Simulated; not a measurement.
**CH₆B₂S: a spread of methods and bases**

How do the results and run time of CH₆B₂S respond when the settings are drawn wide?

Program: an electronic-structure code, Gaussian basis. Level of theory: the settings change from run to run. These are calculated values, not measurements.

**1. The relaxed structure**

An earlier PBE0-D4 in a triple-zeta def2 set relaxation fixed the geometry.

SMILES `BSBC`, 10 atoms, charge 0, spin multiplicity 1.

Atoms are counted from 1 here; the program's logs count them from 0.

Bond lengths: B1–S2 1.789 Å, B1–H5 1.191 Å, B1–H6 1.193 Å, S2–B3 1.815 Å, B3–C4 1.552 Å, B3–H7 1.195 Å, C4–H8 1.097 Å, C4–H9 1.091 Å, C4–H10 1.097 Å. Angles: S2–B1–H5 120.3°, S2–B1–H6 117.2°, H5–B1–H6 122.5°, B1–S2–B3 103.7°, S2–B3–C4 120.6°, S2–B3–H7 117.4°, C4–B3–H7 122.0°, B3–C4–H8 109.0°, B3–C4–H9 115.5°, B3–C4–H10 109.5°, H8–C4–H9 108.6°, H8–C4–H10 104.8°, H9–C4–H10 108.9°.

**2. wB97X/pcseg-2**

This run has atoms shaken by 0.03 Å, the search for lower states set to full.

in.yaml

```yaml
crystal:
  periodic: [false, false, false]
  atoms:
    - {symbol: B, position_ang: [-1.151112, 1.483349, -1.542989]}
    - {symbol: S, position_ang: [-0.538310, 1.241302, 0.095506]}
    - {symbol: B, position_ang: [0.171247, -0.392574, 0.124938]}
    - {symbol: C, position_ang: [0.896784, -0.995775, 1.357151]}
    - {symbol: H, position_ang: [-0.974244, 0.607762, -2.371630]}
    - {symbol: H, position_ang: [-1.684118, 2.546052, -1.715047]}
    - {symbol: H, position_ang: [0.205059, -0.977811, -0.937418]}
    - {symbol: H, position_ang: [0.387519, -1.970975, 1.599628]}
    - {symbol: H, position_ang: [0.881449, -0.328431, 2.238248]}
    - {symbol: H, position_ang: [1.923295, -1.250461, 1.139252]}
basis:
  gaussian: {orbitals: pcseg-2}
hamiltonian: {xc: {name: wB97X}}
scf: {lower_state_search: full}
```

Launch:

```bash
$ dft run in.yaml --threads 2 --pin off --events-out ev --progress --plain --max-ram 4352MiB
```

The log of the run:

```text
Functional definition: wB97X
  name "wB97X"
  cite "Chai & Head-Gordon, J. Chem. Phys. 128, 084106 (2008) doi:10.1063/1.2834918"
  cite "Becke, J. Chem. Phys. 107, 8554 (1997) doi:10.1063/1.475007"
  parameter omega = 0.3/bohr
  parameter cx = 0.157706
  parameter cx1 = 0.726479
  parameter cx2 = 1.04760
  parameter cx3 = -5.70635
  parameter cx4 = 13.2794
  parameter css1 = -4.33879
  parameter css2 = 18.2308
  parameter css3 = -31.7430
  parameter css4 = 17.2901
  parameter cos1 = 2.37031
  parameter cos2 = -11.3995
  parameter cos3 = 6.58405
  parameter cos4 = -3.78132
  # The coefficients of nought are those of the uniform gas.
  exchange = spin_sum(e_x_unif_sr(omega)*poly(b97_u_x, 1 - cx, cx1, cx2, cx3, cx4)) + cx*exact_x_sr(omega)
      + exact_x_lr(omega)
  correlation = spin_sum(e_c_pw_same_spin*poly(b97_u_same, 1, css1, css2, css3, css4))
      + integral(e_c_pw_opposite_spin*poly(b97_u_opposite, 1, cos1, cos2, cos3, cos4))
1083 factors; their error is unknown
289 factors; integrals over basis functions are off by at most 1.4e-5 eV
mean field evaluation 1: about -13321.2907 eV, gradient 3.5e1 eV
mean field evaluation 2: about -13323.0277 eV, gradient 2.3e1 eV
mean field evaluation 4: about -13324.2593 eV, gradient 9.0e-1 eV
mean field evaluation 8: about -13324.2421 eV, gradient 6.0e-1 eV
mean field evaluation 16: about -13324.2425 eV, gradient 3.1e-5 eV
mean field -13324.24252078 eV, -489.6568811428 hartree, gradient 4.1e-5 eV, S^2 0.000000; 0 other end points of the search recorded, 0 dependent functions left out
reference -13324.24247674 eV, -489.6568795241 hartree; 19, 19 occupied and 189, 189 virtual orbitals, 1083 factors
Total energy: -13324.24247674 eV, -489.6568795241 hartree
```

It took 4.5 s on 2 threads of INTEL XEON PLATINUM 8581C at 2.30GHz, shared host; peak memory 0.42 GiB.

**3. SPW92/cc-pVTZ-DK**

Set apart from the defaults: atoms shaken by 0.03 Å, relativity set to none.

in.yaml

```yaml
crystal:
  periodic: [false, false, false]
  atoms:
    - {symbol: B, position_ang: [-1.107302, 1.457929, -1.510145]}
    - {symbol: S, position_ang: [-0.530809, 1.208232, 0.146337]}
    - {symbol: B, position_ang: [0.202107, -0.423206, 0.050308]}
    - {symbol: C, position_ang: [0.816890, -0.987733, 1.363845]}
    - {symbol: H, position_ang: [-0.990195, 0.639184, -2.338946]}
    - {symbol: H, position_ang: [-1.644797, 2.536382, -1.785759]}
    - {symbol: H, position_ang: [0.197468, -0.937823, -0.976938]}
    - {symbol: H, position_ang: [0.387030, -1.949073, 1.614254]}
    - {symbol: H, position_ang: [0.832300, -0.344328, 2.199168]}
    - {symbol: H, position_ang: [1.920541, -1.237795, 1.162566]}
basis:
  gaussian: {orbitals: cc-pVTZ-DK}
hamiltonian: {xc: {name: SPW92}, pseudopotentials: {relativity: none}}
output: {forces: true}
```

Same command.

The log of the run, cut to the lines that bear on the results:

```text
Functional definition: SPW92
  name "SPW92"
  cite "Dirac, Proc. Camb. Phil. Soc. 26, 376 (1930) doi:10.1017/S0305004100016108"
  cite "Slater, Phys. Rev. 81, 385 (1951) doi:10.1103/PhysRev.81.385"
  cite "Perdew & Wang, Phys. Rev. B 45, 13244 (1992) doi:10.1103/PhysRevB.45.13244"
[...]
1221 factors; their error is unknown
[...]
mean field -13252.72183111 eV, -487.0285442757 hartree, gradient 1.7e-5 eV, S^2 0.000000; 0 other end points of the search recorded, 0 dependent functions left out
[...]
reference -13252.72186962 eV, -487.0285456910 hartree; 19, 19 occupied and 189, 189 virtual orbitals, 1221 factors
WARN: the results are in doubt because the basis set is contracted for relativity, which is off
Total energy: -13252.72186962 eV, -487.0285456910 hartree
Atom 0 at    -1.107302     1.457929    -1.510145 Å, force    -0.531121     1.319968    -0.007523 eV/Å
Atom 1 at    -0.530809     1.208232     0.146337 Å, force    -0.155101     0.324158    -0.024106 eV/Å
Atom 2 at     0.202107    -0.423206     0.050308 Å, force     0.322270     0.386938     1.807876 eV/Å
Atom 3 at     0.816890    -0.987733     1.363845 Å, force     1.545679    -0.601561    -2.046725 eV/Å
Atom 4 at    -0.990195     0.639184    -2.338946 Å, force     0.152648    -0.598430    -0.402937 eV/Å
Atom 5 at    -1.644797     2.536382    -1.785759 Å, force     0.296227    -0.587525     0.263550 eV/Å
Atom 6 at     0.197468    -0.937823    -0.976938 Å, force    -0.002444    -0.745684    -1.141419 eV/Å
Atom 7 at     0.387030    -1.949073     1.614254 Å, force    -0.301892    -0.619280     0.225623 eV/Å
Atom 8 at     0.832300    -0.344328     2.199168 Å, force    -0.274865     0.981403     1.270021 eV/Å
Atom 9 at     1.920541    -1.237795     1.162566 Å, force    -1.051401     0.140013     0.055639 eV/Å
Dipole moment:     0.134781    -0.206522     0.122954 e Å
In doubt: the basis set is contracted for relativity, which is off
```

Wall time 1.1 s (2 threads of INTEL XEON PLATINUM 8581C at 2.30GHz, shared host).

Largest force 2.634 eV/Å, dipole 1.32 D. The log holds a warning on this run.

**4. wB97/def2-SVPD**

Options: charge -1, multiplicity 2, the search for lower states set to off.

in.yaml

```yaml
crystal:
  periodic: [false, false, false]
  atoms:
    - {symbol: B, position_ang: [-1.136511, 1.486858, -1.535462]}
    - {symbol: S, position_ang: [-0.545479, 1.250935, 0.136581]}
    - {symbol: B, position_ang: [0.224262, -0.392164, 0.093221]}
    - {symbol: C, position_ang: [0.869396, -0.996276, 1.369328]}
    - {symbol: H, position_ang: [-0.968850, 0.641577, -2.357429]}
    - {symbol: H, position_ang: [-1.694979, 2.512628, -1.776223]}
    - {symbol: H, position_ang: [0.208229, -0.980001, -0.946693]}
    - {symbol: H, position_ang: [0.373282, -1.946253, 1.604923]}
    - {symbol: H, position_ang: [0.842649, -0.360286, 2.255051]}
    - {symbol: H, position_ang: [1.910900, -1.268218, 1.159704]}
basis:
  gaussian: {orbitals: def2-SVPD}
total_charge: -1
magnetization: {spin_polarized: true, initial_magnetization: 1}
hamiltonian: {xc: {name: wB97}}
scf: {lower_state_search: off}
output: {forces: true}
```

Launched as before.

The log of the run, cut to the lines that bear on the results:

```text
Functional definition: wB97
  name "wB97"
  cite "Chai & Head-Gordon, J. Chem. Phys. 128, 084106 (2008) doi:10.1063/1.2834918"
  cite "Becke, J. Chem. Phys. 107, 8554 (1997) doi:10.1063/1.475007"
[...]
  # The coefficients of nought are those of the uniform gas.
[...]
      + integral(e_c_pw_opposite_spin*poly(b97_u_opposite, 1, cos1, cos2, cos3, cos4))
[...]
1141 factors; their error is unknown
602 factors; integrals over basis functions are off by at most 2.0e-5 eV
[...]
mean field -13317.81546937 eV, -489.4206913596 hartree, gradient 5.8e-6 eV, S^2 0.780250; 0 other end points of the search recorded, 0 dependent functions left out
[...]
reference -13317.81545595 eV, -489.4206908666 hartree; 20, 19 occupied and 115, 116 virtual orbitals, 1141 factors
Total energy: -13317.81545595 eV, -489.4206908666 hartree
[...]
Atom 1 at    -0.545479     1.250935     0.136581 Å, force     0.544924    -1.220742    -0.133113 eV/Å
Atom 2 at     0.224262    -0.392164     0.093221 Å, force    -0.661320     1.547508     0.167247 eV/Å
Atom 3 at     0.869396    -0.996276     1.369328 Å, force     0.320377    -0.581229     0.307194 eV/Å
Atom 4 at    -0.968850     0.641577    -2.357429 Å, force     0.088586    -0.429289    -0.403200 eV/Å
Atom 5 at    -1.694979     2.512628    -1.776223 Å, force    -0.316615     0.581997    -0.140478 eV/Å
Atom 6 at     0.208229    -0.980001    -0.946693 Å, force     0.026930    -0.319708    -0.426388 eV/Å
Atom 7 at     0.373282    -1.946253     1.604923 Å, force    -0.124780    -0.315334     0.244125 eV/Å
Atom 8 at     0.842649    -0.360286     2.255051 Å, force    -0.024822     0.255586     0.294109 eV/Å
Atom 9 at     1.910900    -1.268218     1.159704 Å, force     0.409874    -0.073439     0.081851 eV/Å
Dipole moment:     0.420761    -0.445803     0.740951 e Å
Checks for a lower state left out: stability, starts, cluster_reference, orbital_swaps, neighbouring_geometries, increment
```

Run time: 4.9 s. Hardware: 2 threads of INTEL XEON PLATINUM 8581C at 2.30GHz, shared host; peak memory 0.26 GiB.

Largest force 1.691 eV/Å, ⟨S²⟩ 0.780.

**5. r2SCANh/aug-cc-pVTZ**

This run has multiplicity 3, atoms shaken by 0.15 Å.

in.yaml

```yaml
crystal:
  periodic: [false, false, false]
  atoms:
    - {symbol: B, position_ang: [-0.967520, 1.450020, -1.469715]}
    - {symbol: S, position_ang: [-0.624944, 1.278984, 0.019320]}
    - {symbol: B, position_ang: [0.047710, -0.224591, 0.022854]}
    - {symbol: C, position_ang: [0.926585, -1.227778, 1.462728]}
    - {symbol: H, position_ang: [-1.040392, 0.760894, -2.301564]}
    - {symbol: H, position_ang: [-1.775120, 2.544993, -1.928569]}
    - {symbol: H, position_ang: [0.352776, -0.759130, -1.155258]}
    - {symbol: H, position_ang: [0.299575, -2.121166, 1.478146]}
    - {symbol: H, position_ang: [0.902030, -0.289848, 2.238874]}
    - {symbol: H, position_ang: [2.076072, -1.442051, 1.099229]}
basis:
  gaussian: {orbitals: aug-cc-pVTZ}
magnetization: {spin_polarized: true, initial_magnetization: 2}
hamiltonian: {xc: {name: r2SCANh}}
output: {forces: true}
```

Same command.

The log of the run, cut to the lines that bear on the results:

```text
Functional definition: r2SCANh
  name "r2SCANh"
  cite "Bursch, Neugebauer, Ehlert & Grimme, J. Chem. Phys. 156, 134105 (2022) doi:10.1063/5.0086040"
  cite "Furness, Kaplan, Ning, Perdew & Sun, J. Phys. Chem. Lett. 11, 8208 (2020) doi:10.1021/acs.jpclett.0c02405"
  cite "Furness, Kaplan, Ning, Perdew & Sun, J. Phys. Chem. Lett. 11, 9248 (2020) doi:10.1021/acs.jpclett.0c03077"
  parent r2scan
[...]
1388 factors; their error is unknown
[...]
mean field -13314.95873712 eV, -489.3157083858 hartree, gradient 1.4e-5 eV, S^2 2.028274; 3 other end points of the search recorded, 0 dependent functions left out
[...]
reference -13314.95876880 eV, -489.3157095501 hartree; 20, 18 occupied and 306, 308 virtual orbitals, 1388 factors
Total energy: -13314.95876880 eV, -489.3157095501 hartree
Atom 0 at    -0.967520     1.450020    -1.469715 Å, force    -3.930742     4.727749    -7.363057 eV/Å
Atom 1 at    -0.624944     1.278984     0.019320 Å, force     0.566341     3.061578     9.570133 eV/Å
Atom 2 at     0.047710    -0.224591     0.022854 Å, force     2.313099    -4.841437    -1.404559 eV/Å
Atom 3 at     0.926585    -1.227778     1.462728 Å, force     2.692732     2.726514    -0.944046 eV/Å
Atom 4 at    -1.040392     0.760894    -2.301564 Å, force     0.297889    -2.338823    -2.696884 eV/Å
Atom 5 at    -1.775120     2.544993    -1.928569 Å, force     1.532095    -1.614501     1.154262 eV/Å
Atom 6 at     0.352776    -0.759130    -1.155258 Å, force    -0.109839     0.052525     1.966077 eV/Å
Atom 7 at     0.299575    -2.121166     1.478146 Å, force     0.092212     0.489523     0.487137 eV/Å
Atom 8 at     0.902030    -0.289848     2.238874 Å, force    -0.297330    -2.791073    -1.759717 eV/Å
Atom 9 at     2.076072    -1.442051     1.099229 Å, force    -3.156458     0.527945     0.990653 eV/Å
Dipole moment:     0.357233    -0.436782     0.466643 e Å
```

It took 23 s on 2 threads of INTEL XEON PLATINUM 8581C at 2.30GHz, shared host; peak memory 1.3 GiB.

Largest force 10.064 eV/Å, dipole 3.52 D, ⟨S²⟩ 2.028.

(Part 1 of 2 ends here.)

Hardware for the timed runs behind this: 2 threads of Intel Xeon Platinum 8581C. The machines were shared, and the program was a development build.
